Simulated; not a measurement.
# O interstitial in ZnSe2, part 2 of 4

A defect calculation: O interstitial in ZnSe2, supercell of 48 sites, in the charges 0, -1, -2.

DFT PBE, scalar-relativistic, plane waves, PAW.

**6. Charge state 0**

input.yaml reads:

```yaml
crystal:
  lattice:
    - [-6.3640646561, 6.3640646561, 6.3640646561]
    - [6.3640646561, -6.3640646561, 6.3640646561]
    - [6.3640646561, 6.3640646561, -6.3640646561]
  atoms:
    - { symbol: Zn, position: [0.75, 0.75, 0.5] }
    - { symbol: Zn, position: [0.25, 0.25, 0.5] }
    - { symbol: Zn, position: [0.25, 0.75, 0.0] }
    - { symbol: Zn, position: [0.75, 0.25, 0.0] }
    - { symbol: Zn, position: [0.25, 0.5, 0.25] }
    - { symbol: Zn, position: [0.75, 0.0, 0.25] }
    - { symbol: Zn, position: [0.75, 0.5, 0.75] }
    - { symbol: Zn, position: [0.25, 0.0, 0.75] }
    - { symbol: Zn, position: [0.5, 0.75, 0.75] }
    - { symbol: Zn, position: [0.0, 0.25, 0.75] }
    - { symbol: Zn, position: [0.0, 0.75, 0.25] }
    - { symbol: Zn, position: [0.5, 0.25, 0.25] }
    - { symbol: Zn, position: [0.5, 0.0, 0.5] }
    - { symbol: Zn, position: [0.0, 0.5, 0.5] }
    - { symbol: Zn, position: [0.0, 0.0, 0.0] }
    - { symbol: Zn, position: [0.5, 0.5, 0.0] }
    - { symbol: Se, position: [0.6413750071, 0.25, 0.5] }
    - { symbol: Se, position: [0.1413750071, 0.75, 0.5] }
    - { symbol: Se, position: [0.1413750071, 0.25, 0.0] }
    - { symbol: Se, position: [0.6413750071, 0.75, 0.0] }
    - { symbol: Se, position: [0.25, 0.5, 0.6413750071] }
    - { symbol: Se, position: [0.75, 0.0, 0.6413750071] }
    - { symbol: Se, position: [0.75, 0.5, 0.1413750071] }
    - { symbol: Se, position: [0.25, 0.0, 0.1413750071] }
    - { symbol: Se, position: [0.5, 0.6413750071, 0.25] }
    - { symbol: Se, position: [0.0, 0.1413750071, 0.25] }
    - { symbol: Se, position: [0.0, 0.6413750071, 0.75] }
    - { symbol: Se, position: [0.5, 0.1413750071, 0.75] }
    - { symbol: Se, position: [0.6086249929, 0.6086249929, 0.6086249929] }
    - { symbol: Se, position: [0.1086249929, 0.1086249929, 0.6086249929] }
    - { symbol: Se, position: [0.1086249929, 0.6086249929, 0.1086249929] }
    - { symbol: Se, position: [0.6086249929, 0.1086249929, 0.1086249929] }
    - { symbol: Se, position: [0.3586249929, 0.75, 0.5] }
    - { symbol: Se, position: [0.8586249929, 0.25, 0.5] }
    - { symbol: Se, position: [0.8586249929, 0.75, 0.0] }
    - { symbol: Se, position: [0.3586249929, 0.25, 0.0] }
    - { symbol: Se, position: [0.75, 0.5, 0.3586249929] }
    - { symbol: Se, position: [0.25, 0.0, 0.3586249929] }
    - { symbol: Se, position: [0.25, 0.5, 0.8586249929] }
    - { symbol: Se, position: [0.75, 0.0, 0.8586249929] }
    - { symbol: Se, position: [0.5, 0.3586249929, 0.75] }
    - { symbol: Se, position: [0.0, 0.8586249929, 0.75] }
    - { symbol: Se, position: [0.0, 0.3586249929, 0.25] }
    - { symbol: Se, position: [0.5, 0.8586249929, 0.25] }
    - { symbol: Se, position: [0.3913750071, 0.3913750071, 0.3913750071] }
    - { symbol: Se, position: [0.8913750071, 0.8913750071, 0.3913750071] }
    - { symbol: Se, position: [0.8913750071, 0.3913750071, 0.8913750071] }
    - { symbol: Se, position: [0.3913750071, 0.8913750071, 0.8913750071] }
    - { symbol: O, position: [0.2321428571, 0.1964285714, 0.1785714286] }
  host:
    lattice:
      - [6.3640646561, 0.0, 0.0]
      - [0.0, 6.3640646561, 0.0]
      - [0.0, 0.0, 6.3640646561]
    atoms:
      - { symbol: Zn, position: [0.5, 0.5, 0.0] }
      - { symbol: Zn, position: [0.5, 0.0, 0.5] }
      - { symbol: Zn, position: [0.0, 0.5, 0.5] }
      - { symbol: Zn, position: [0.0, 0.0, 0.0] }
      - { symbol: Se, position: [0.1086249929, 0.8913750071, 0.3913750071] }
      - { symbol: Se, position: [0.8913750071, 0.3913750071, 0.1086249929] }
      - { symbol: Se, position: [0.3913750071, 0.1086249929, 0.8913750071] }
      - { symbol: Se, position: [0.6086249929, 0.6086249929, 0.6086249929] }
      - { symbol: Se, position: [0.8913750071, 0.1086249929, 0.6086249929] }
      - { symbol: Se, position: [0.1086249929, 0.6086249929, 0.8913750071] }
      - { symbol: Se, position: [0.6086249929, 0.8913750071, 0.1086249929] }
      - { symbol: Se, position: [0.3913750071, 0.3913750071, 0.3913750071] }
basis:
  ecutwfc: 420
  xc_grid: 2
kpoints:
  mp_grid: { grid: [2, 2, 2], shift: [0.5, 0.5, 0.5] }
hamiltonian:
  xc: pbe
scf:
  occupations: { method: gaussian, width: 0.01 }
output:
  forces: true
  stress: false
  eigenvalues: true
  charged_corrections:
    defect_position: [0.23214286, 0.19642857, 0.17857143]
    epsilon: [[25.6335, 0.0, 0.0], [0.0, 25.6335, 0.0], [0.0, 0.0, 25.6335]]
  write_density: true
  write_potential: true
  elf: true
  volumetric_format: npy
relax:
  adjacent_minimum: "off"
  f_tol: 0.025
  max_steps: 45
```

Started as:

```
> dft run input.yaml --threads 4 --pin off --max-ram 10240MiB --backend cpu --events-out ev --progress --plain --runs-dir out
```

The log of the run (excerpt; [...] marks lines left out):

```text
Warning: RAYON_NUM_THREADS=4 ignored (pool sized by the plan → 4); use --threads N
[...]
Pseudopotentials: kind: paw
Pseudopotential: Zn, paw, valence charge 12, recommended cutoff 420 eV (normal), Zn.paw
Pseudopotential: Se, paw, valence charge 16, recommended cutoff 420 eV (normal), Se.paw
Pseudopotential: O, paw, valence charge 6, recommended cutoff 420 eV (normal), O.paw
Functional definition: PBE
[...]
Crystal: 49 atoms, lattice volume = 1031.012 Å³
[...]
Fermi energy:    9.388981 eV
[...]
--- Forces (eV/Å), atoms counted from 1 ---
  atom   1  Zn     0.00095510     0.00290931     0.00244125
  atom   2  Zn     0.00960667     0.00578974    -0.00245878
  atom   3  Zn    -0.01186992    -0.00654078    -0.00146921
  atom   4  Zn    -0.00034001    -0.00538652    -0.00104217
  atom   5  Zn     0.00448796    -0.00229439     0.00789936
  atom   6  Zn    -0.00196682     0.00050647    -0.00448069
  atom   7  Zn     0.00204975     0.00075315    -0.00084103
  atom   8  Zn    -0.00028761    -0.00092016    -0.00415007
[...]
```

**7. The log goes on: O interstitial, charge +0, atoms relaxed at the host's cell**

Output, continued (excerpt; [...] marks lines left out):

```text
  atom  23  Se     0.00029751     0.00197480     0.00287322
  atom  24  Se     0.00009726     0.01309543     0.00470159
  atom  25  Se     0.00013625    -0.00513827    -0.00110830
  atom  26  Se    -0.00169709     0.00513448     0.00780721
  atom  27  Se     0.00406462    -0.00044461     0.00285310
  atom  28  Se    -0.00129647    -0.00280897    -0.00054131
  atom  29  Se    -0.00097791     0.00045771     0.00048888
  atom  30  Se    -0.00213628    -0.00707485     0.00851341
[...]
--- Band table (eV) ---
[...]
```

**8. More of the same log: O interstitial, charge +0, atoms relaxed at the host's cell**

Output, continued (excerpt; [...] marks lines left out):

```text
[...]
--- Relaxed structure (14 steps of the walk, 12 accepted, 0 SCFs on fresh bases) ---
  F+E_penalty+E_count = -228695.84696382 eV   max|allowed force component| = 1.358e-2 eV/Å
  atoms:
    - { symbol: Zn, position: [0.746862728557981, 0.7517288401917221, 0.4986333837100224] }
    - { symbol: Zn, position: [0.24252018224941704, 0.24802266701898895, 0.49348147395522735] }
[...]
    - { symbol: Se, position: [0.38738499341246413, 0.3868855129813853, 0.3847920260210129] }
    - { symbol: Se, position: [0.8930495649729573, 0.8934224831295094, 0.39173476436075505] }
    - { symbol: Se, position: [0.8914141999071434, 0.3950922922010568, 0.8951358251377836] }
    - { symbol: Se, position: [0.3914419144246787, 0.8973056433966928, 0.8949780419359853] }
    - { symbol: O, position: [0.17507927972813445, 0.0781513069311591, 0.11007919591505697] }
```

Wall time 43 min (4 threads of Arm Neoverse V1, shared host); peak memory 7 GiB.

Step by step:

| step | energy from step 1 (eV/cell) | largest force component (eV/Å) |
| --- | --- | --- |
| 1 | 0.0000 | 1.0801 |
| 2 | -0.6001 | 1.3052 |
| 3 | -1.0266 | 1.3524 |
| 4 | -1.5139 | 1.0728 |
| 5 | -1.7856 | 1.1977 |
| 6 | -1.9866 | 0.2294 |
| 7 | -2.0276 | 0.1466 |
| 8x | -2.0269 | 0.4490 |
| 9 | -2.0455 | 0.1121 |
| 10x | -2.0431 | 0.2376 |
| 11 | -2.0546 | 0.0588 |
| 12 | -2.0569 | 0.1014 |
| 13 | -2.0591 | 0.0136 |
| 14 | -2.0591 | 0.0136 |

Step 1 is the start. Step 14 solves the same geometry again. 2 steps were tried and not accepted (8, 10; marked x where the table lists them).

Largest move: O49, 1.07 Å.

The maps below use the cell's axes, with the origin moved to put the defect at the centre.

Density in a lattice plane of the grid's cell (edges 11.02 and 11.02 Å, at 0.503 of the third edge), which holds Se and O.

Ten even steps from '0' (0.03 e/Å³) to '9' (26.91 e/Å³):
```
012000000000000000000000
032000000000000000000000
000000000000000000000000
000000000000000000000000
000000000000000000000000
000000000000000000000000
000000000000000000000000
000000000000000000000001
000000000000100000000097
000000000001210000000031
000000000000000000000000
000000000000001000000000
000000000000000000000000
000000000000000000000000
000000000000000000000000
000000000000000000000000
000000000000000000000000
000000000001000000000000
000000000097000000000000
000000000031000000000000
```
Columns run along the first of these edges and rows up along the second, over one cell in 24 and 20 even steps from the bottom left corner. Atoms in the plane (fractional): Se at (0.43, 0.04), Se at (0.93, 0.54), O at (0.50, 0.51).

ELF in the same plane.

Values, 12 rows by 12 columns:
```
0.83 0.51 0.65 0.04 0.31 0.54 0.19 0.13 0.14 0.22 0.15 0.29
0.77 0.78 0.19 0.11 0.07 0.11 0.35 0.49 0.09 0.52 0.29 0.22
0.13 0.16 0.18 0.64 0.33 0.24 0.79 0.47 0.52 0.84 0.39 0.03
0.59 0.17 0.30 0.43 0.07 0.24 0.41 0.08 0.59 0.63 0.14 0.51
0.82 0.27 0.05 0.22 0.18 0.05 0.67 0.45 0.07 0.13 0.63 0.68
0.83 0.09 0.35 0.72 0.19 0.62 0.28 0.45 0.49 0.07 0.69 0.49
0.19 0.10 0.20 0.23 0.10 0.39 0.52 0.58 0.71 0.04 0.30 0.55
0.34 0.43 0.07 0.40 0.25 0.05 0.82 0.88 0.23 0.10 0.08 0.09
0.83 0.57 0.46 0.83 0.43 0.03 0.17 0.16 0.19 0.67 0.38 0.24
0.72 0.20 0.60 0.67 0.13 0.51 0.59 0.18 0.26 0.43 0.07 0.33
0.11 0.08 0.14 0.14 0.63 0.68 0.82 0.27 0.05 0.23 0.25 0.15
0.68 0.78 0.58 0.07 0.70 0.49 0.82 0.09 0.31 0.71 0.25 0.15
```
Columns run along the first of these edges and rows up along the second, over one cell in 12 and 12 even steps from the bottom left corner. Atoms in the plane (fractional): Se at (0.43, 0.04), Se at (0.93, 0.54), O at (0.50, 0.51).

Both are smooth fields of the valence electrons: close to the nuclei they are not physical.

Outside the cores ELF peaks at 0.91 on the Se–Zn line, 0.9 Å from Se; 0.91 in the shell around Se, 0.8 Å from Se; 0.88 beside O, off the lines to its neighbours, 0.6 Å from O.

**9. Relaxing the defect, charge -1**

The start comes from the relaxed geometry of the nearest charge.

input.yaml reads:

```yaml
crystal:
  lattice:
    - [-6.3640646561, 6.3640646561, 6.3640646561]
    - [6.3640646561, -6.3640646561, 6.3640646561]
    - [6.3640646561, 6.3640646561, -6.3640646561]
  atoms:
    - { symbol: Zn, position: [0.7468627286, 0.7517288402, 0.4986333837] }
    - { symbol: Zn, position: [0.2425201822, 0.248022667, 0.493481474] }
    - { symbol: Zn, position: [0.2456926144, 0.7349842858, -0.0126607367] }
    - { symbol: Zn, position: [0.754682773, 0.2614762184, 0.0099560304] }
    - { symbol: Zn, position: [0.2480182332, 0.4984155696, 0.2423900942] }
    - { symbol: Zn, position: [0.753253653, 0.0055394348, 0.2547765195] }
    - { symbol: Zn, position: [0.7470105841, 0.5005897516, 0.7515143592] }
    - { symbol: Zn, position: [0.2558004725, 0.01088227, 0.7581981897] }
    - { symbol: Zn, position: [0.5002785616, 0.7487133552, 0.7476150259] }
    - { symbol: Zn, position: [0.0023767871, 0.257038637, 0.7496815931] }
    - { symbol: Zn, position: [0.0072743501, 0.7532609243, 0.2603261242] }
    - { symbol: Zn, position: [0.5181361589, 0.2675208048, 0.2619873921] }
    - { symbol: Zn, position: [0.5057704702, 0.0039512997, 0.5116553181] }
    - { symbol: Zn, position: [0.0052328382, 0.5039652714, 0.5038544308] }
    - { symbol: Zn, position: [-0.037506489, -0.0296322551, -0.0318048237], spin: 0.2 }
    - { symbol: Zn, position: [0.5018619118, 0.5003958706, -0.0006435554] }
    - { symbol: Se, position: [0.6469295006, 0.2562186443, 0.5086323835] }
    - { symbol: Se, position: [0.1469192944, 0.7547168803, 0.5079510924] }
    - { symbol: Se, position: [0.1404534247, 0.2640546299, -0.0090802464], spin: 0.2 }
    - { symbol: Se, position: [0.640237821, 0.7516174067, -0.0004308172] }
    - { symbol: Se, position: [0.2541862536, 0.5045865325, 0.6405181402] }
    - { symbol: Se, position: [0.7509945183, 0.0024834727, 0.6424504478] }
    - { symbol: Se, position: [0.7545040264, 0.5073341814, 0.1454783556] }
    - { symbol: Se, position: [0.2835026119, 0.0023768377, 0.1661903805], spin: 0.2 }
    - { symbol: Se, position: [0.5011018649, 0.6458824053, 0.2498424413] }
    - { symbol: Se, position: [-0.0083566134, 0.1428230244, 0.252481371] }
    - { symbol: Se, position: [-0.0014918601, 0.6428527809, 0.7488275643] }
    - { symbol: Se, position: [0.5059010038, 0.1481646463, 0.7589302446] }
    - { symbol: Se, position: [0.6046934214, 0.6047367452, 0.6029816669] }
    - { symbol: Se, position: [0.1102615666, 0.1105976283, 0.6086761726] }
    - { symbol: Se, position: [0.1094261764, 0.6129458679, 0.1101581992] }
    - { symbol: Se, position: [0.6111118881, 0.1139806393, 0.111819118] }
    - { symbol: Se, position: [0.3593479915, 0.7494017216, 0.4999154987] }
    - { symbol: Se, position: [0.8619442765, 0.2541380862, 0.5057606624] }
    - { symbol: Se, position: [0.8555822537, 0.7456204036, -0.0004654507] }
    - { symbol: Se, position: [0.3595869954, 0.2588329422, 0.0025781769] }
    - { symbol: Se, position: [0.7555093362, 0.508086577, 0.3629587366] }
    - { symbol: Se, position: [0.2563552943, 0.0004255123, 0.3741158882] }
    - { symbol: Se, position: [0.2525442292, 0.5004884259, 0.8553512706] }
    - { symbol: Se, position: [0.745110127, 0.0011386987, 0.8574196769] }
    - { symbol: Se, position: [0.4984771247, 0.3594332275, 0.7494004766] }
    - { symbol: Se, position: [-0.0035941868, 0.8574216019, 0.7419409668] }
    - { symbol: Se, position: [0.0003618771, 0.3628671903, 0.2545717944] }
    - { symbol: Se, position: [0.5049068575, 0.8654916772, 0.2539165446] }
    - { symbol: Se, position: [0.3873849934, 0.386885513, 0.384792026], spin: 0.2 }
    - { symbol: Se, position: [0.893049565, 0.8934224831, 0.3917347644] }
    - { symbol: Se, position: [0.8914141999, 0.3950922922, 0.8951358251] }
    - { symbol: Se, position: [0.3914419144, 0.8973056434, 0.8949780419] }
    - { symbol: O, position: [0.1750792797, 0.0781513069, 0.1100791959], spin: 0.2 }
  host:
    lattice:
      - [6.3640646561, 0.0, 0.0]
      - [0.0, 6.3640646561, 0.0]
      - [0.0, 0.0, 6.3640646561]
    atoms:
      - { symbol: Zn, position: [0.5, 0.5, 0.0] }
      - { symbol: Zn, position: [0.5, 0.0, 0.5] }
      - { symbol: Zn, position: [0.0, 0.5, 0.5] }
      - { symbol: Zn, position: [0.0, 0.0, 0.0] }
      - { symbol: Se, position: [0.1086249929, 0.8913750071, 0.3913750071] }
      - { symbol: Se, position: [0.8913750071, 0.3913750071, 0.1086249929] }
      - { symbol: Se, position: [0.3913750071, 0.1086249929, 0.8913750071] }
      - { symbol: Se, position: [0.6086249929, 0.6086249929, 0.6086249929] }
      - { symbol: Se, position: [0.8913750071, 0.1086249929, 0.6086249929] }
      - { symbol: Se, position: [0.1086249929, 0.6086249929, 0.8913750071] }
      - { symbol: Se, position: [0.6086249929, 0.8913750071, 0.1086249929] }
      - { symbol: Se, position: [0.3913750071, 0.3913750071, 0.3913750071] }
total_charge: -1
basis:
  ecutwfc: 420
  xc_grid: 2
kpoints:
  mp_grid: { grid: [2, 2, 2], shift: [0.5, 0.5, 0.5] }
hamiltonian:
  xc: pbe
scf:
  occupations: { method: gaussian, width: 0.01 }
output:
  forces: true
  stress: false
  eigenvalues: true
  populations: true
  charged_corrections:
    defect_position: [0.23214286, 0.19642857, 0.17857143]
    epsilon: [[25.6335, 0.0, 0.0], [0.0, 25.6335, 0.0], [0.0, 0.0, 25.6335]]
  write_density: true
  write_potential: true
  elf: true
  volumetric_format: npy
magnetization:
  spin_polarized: true
relax:
  adjacent_minimum: "off"
  f_tol: 0.025
  max_steps: 45
```

Started as:

```
> dft run input.yaml --threads 4 --pin off --max-ram 10240MiB --backend cpu --events-out ev --progress --plain --runs-dir out
```

The log of the run (excerpt; [...] marks lines left out):

```text
Warning: RAYON_NUM_THREADS=4 ignored (pool sized by the plan → 4); use --threads N
[...]
[... 5 set-up lines as earlier in the session ...]
[...]
Crystal: 49 atoms, lattice volume = 1031.012 Å³
[...]
WARN: the starting moments were not kept: the SCF closed with an absolute magnetisation of 1.8e-4 μB, where they sum to 1 μB in size (5 sites). That is at most 0.1 of that sum. Measured as dr2_m measures the in/out step, that magnetisation stands 8.8e-10 eV from none, at or under the [...]
relax step   3: F+E_penalty+E_count = -228686.05531061 eV  Δ(F+E_penalty+E_count) = -4.195e-3 eV  max|allowed force component| = 2.631e-2 eV/Å  Δτ_max = 0.0218 Å  (7 SCF iters, accepted)
[...]
relax step   4: F+E_penalty+E_count = -228686.05564658 eV  Δ(F+E_penalty+E_count) = -3.360e-4 eV  max|allowed force component| = 1.917e-2 eV/Å  Δτ_max = 0.0082 Å  (6 SCF iters, accepted)
SCF converged after 6 iterations
Magnetization: 0.0000 μB (355.5000 up, 355.5000 down)
Absolute magnetization: 0.0000 μB (∫|ρ↑−ρ↓|, with the PAW one-centre terms)
Spin contamination: 0.0000 ħ² per cell (⟨S²⟩ above its minimum at these occupations)
[...]
Free energy (F): -228686.055647 eV
[...]
E sigma→0 (E₀):  -228686.055647 eV
Fermi energy:    9.855404 eV
[...]
```

(Part 2 of 4 ends here.)
